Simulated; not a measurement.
**LaSb2Au (P4/nmm): cell relaxations under several functionals**

A script is to give cell relaxations under several functionals; the system is LaSb2Au (P4/nmm).

All numbers are computed with an electronic-structure code through its Python package. The levels of theory stand in the script.

### Step 1. Starting point

The structure is tetragonal, space group P4/nmm (No. 129). The conventional cell has a = 4.436 Å, b = 4.436 Å, c = 10.432 Å, α = 90.00°, β = 90.00°, γ = 90.00°. Around La (site symmetry 4mm) lie 8 Sb at 3.24 to 3.45 Å and 4 Au at 3.40 Å. Sb (site symmetry 4mm) has 4 Au at 2.84 Å and 4 La at 3.24 Å in its first shell of neighbours. Around Sb (site symmetry -4m2) lie 4 Sb at 3.14 Å and 4 La at 3.45 Å. Au (site symmetry -4m2) is surrounded by 4 Sb at 2.84 Å and 4 Au at 3.14 Å.

The script reads lasb2au.extxyz:

```xyz
8
Lattice="4.436 0.0 0.0 0.0 4.436 0.0 0.0 0.0 10.432" Properties=species:S:1:pos:R:3 pbc="T T T"
La    2.21800000    0.00000000    7.85686080
La    0.00000000    2.21800000    2.57513920
Sb    2.21800000    0.00000000    1.76718080
Sb    0.00000000    2.21800000    8.66481920
Sb    0.00000000    0.00000000    5.21600000
Sb    2.21800000    2.21800000    5.21600000
Au    0.00000000    0.00000000    0.00000000
Au    2.21800000    2.21800000    0.00000000
```

### Step 2. The code

Contents of run_lattice.py:

```python
"""Relaxed cell of LaSb2Au under several functionals."""

import dft as az
import numpy as np

def edges_and_angles(cell):
    cell = np.asarray(cell)
    a, b, c = np.linalg.norm(cell, axis=1)
    cosines = cell[1] @ cell[2] / (b * c), cell[0] @ cell[2] / (a * c), cell[0] @ cell[1] / (a * b)
    return (a, b, c, *np.degrees(np.arccos(cosines)))

structure = az.Crystal.from_extxyz("lasb2au.extxyz")

calc = (
    structure.calculation()
    .occupations(az.OccupationsMethod.COLD, width=0.1)
    .kpoints(density=3.7)
    .relax(cell=True, force_tolerance=0.01)
)

levels = [("pbesol", "d3bj"), ("r2scan", "none"), ("blyp", "d3bj")]
print("level            a       b       c    alpha   beta  gamma  V/atom  steps")
for name, dispersion in levels:
    seen = []
    run = calc.functional(name, dispersion=dispersion).session().plan()
    res = run.execute(on_event=lambda e: seen.append(e) if e["event"] == "relax_step" else None)
    cell = res.lattice.cell_ang
    label = name if dispersion == "none" else f"{name}+{dispersion}"
    print("{:13s} {:7.4f} {:7.4f} {:7.4f} {:6.2f} {:6.2f} {:6.2f}".format(label, *edges_and_angles(cell)), f"{abs(np.linalg.det(cell)) / len(res.lattice.sites):7.3f} {len(seen):5d}")
```

### Step 3. The run

Launch:

```sh
> python run_lattice.py
```

Log:

```text
level            a       b       c    alpha   beta  gamma  V/atom  steps
DeckWarning: basis.ecutwfc = 420 eV, auto-derived from the records' recommended cutoffs: set by La (normal level)
pbesol+d3bj    4.3589  4.3589 10.1525  90.00  90.00  90.00  24.112     6
DeckWarning: basis.ecutwfc = 500 eV, auto-derived from the records' recommended cutoffs: set by La (their level for a meta-GGA)
r2scan         4.4410  4.4410 10.7598  90.00  90.00  90.00  26.527     6
blyp+d3bj      4.4294  4.4294 10.4234  90.00  90.00  90.00  25.562     6
```

(Warnings from the package without file and line.)

Run time: 7.3 min. Hardware: 1 thread of Arm Neoverse V1, shared host; peak memory 1.1 GiB.

### Step 4. The engine's runs

One row for each of the 3 runs:

```
run  functional  dispersion  energy (eV/atom)  final volume (Å³/atom)  pressure (GPa)  SCF cycles in all  CPU time (s)
  1      pbesol        d3bj        -7997.5146                   24.11            0.01                 47           110
  2      r2scan        none        -8107.4771                   26.53            0.01                 46           220
  3        blyp        d3bj        -8113.8055                   25.56            0.00                 40           100
```

Energies are free energies F = E - TS of the smeared occupations. Totals hang on method, basis and potentials, so only like runs compare.

### Step 5. How the relaxation of run 1 went

Step by step:

```
step  E - E(step 1) (eV/cell)  largest force component (eV/Å)  pressure (GPa)  volume (Å³)
   1                   0.0000                          0.2552           -4.20       205.28
   2                   0.0668                          0.2872            6.69       180.09
   3                  -0.1925                          0.0553           -0.66       194.53
   4                  -0.1967                          0.0084            0.09       192.69
   5                  -0.1967                          0.0019            0.01       192.90
   6                  -0.1941                          0.0025            0.01       192.90
```

Step 1 is the start. Step 6 repeats the geometry before it on a plane-wave basis chosen anew for that cell, so its energy need not be comparable with the rows above. Step 2 was tried and not accepted.

|  | before | after | change |
| --- | --- | --- | --- |
| a (Å) | 4.436 | 4.359 | -1.7 % |
| b (Å) | 4.436 | 4.359 | -1.7 % |
| c (Å) | 10.432 | 10.152 | -2.7 % |
| volume (Å³/atom) | 25.66 | 24.11 | -6.0 % |
| shortest distance (Å) | 2.836 | 2.826 | -0.3 % |
| space group (0.01 Å) | P4/nmm | P4/nmm | same |

Forces and stress were held to the start's 16 operations: a distortion of lower symmetry was not tested.

### Step 6. Path of the relaxation of run 3

Relaxation path:

```
step  energy from step 1 (eV/cell)  largest force component (eV/Å)  pressure (GPa)  volume (Å³)
   1                        0.0000                          0.5926            0.69       205.28
   2                       -0.0035                          0.5315           -0.45       204.08
   3                       -0.0877                          0.0355           -0.16       204.80
   4                       -0.0882                          0.0121            0.02       204.45
   5                       -0.0882                          0.0034            0.01       204.50
   6                       -0.0880                          0.0034            0.00       204.50
```

Step 1 is the start. Step 6 repeats the geometry before it on a plane-wave basis chosen anew for that cell, so its energy need not be comparable with the rows above.

|  | before | after | change |
| --- | --- | --- | --- |
| a (Å) | 4.436 | 4.429 | -0.1 % |
| b (Å) | 4.436 | 4.429 | -0.1 % |
| c (Å) | 10.432 | 10.423 | -0.1 % |
| volume (Å³/atom) | 25.66 | 25.56 | -0.4 % |
| shortest distance (Å) | 2.836 | 2.895 | +2.1 % |
| space group (0.01 Å) | P4/nmm | P4/nmm | same |

The run keeps the 16 symmetry operations of the start, so it could not have lowered the symmetry.

### Step 7. Outcome

```
      quantity                                          value
 runs compared                                              3
relaxed volume  24.11 (pbesol d3bj) to 26.53 Å³/atom (r2scan)
```

From smallest to largest: PBEsol+D3BJ (24.11 Å³ an atom, -6.0 % against the start), BLYP+D3BJ (25.56 Å³ an atom, -0.4 % against the start) and r2SCAN (26.53 Å³ an atom, +3.4 % against the start). The spread is 10.0 % in volume. In run 1, over 3 moves the cell shrank by 6.0 % in volume, and the space group stayed P4/nmm. In run 3, over 4 moves the cell shrank by 0.4 % in volume, and the space group stayed P4/nmm. BLYP and dispersion corrections can be off by several per cent in the lattices of metals, and by several GPa in the pressure at a fixed cell. For a metal this k-point mesh is coarse: on a finer one energies can move by several to tens of meV an atom and pressures by half a GPa or more, differences at one mesh by less. Spin-orbit coupling, which matters for elements this heavy, is left out.
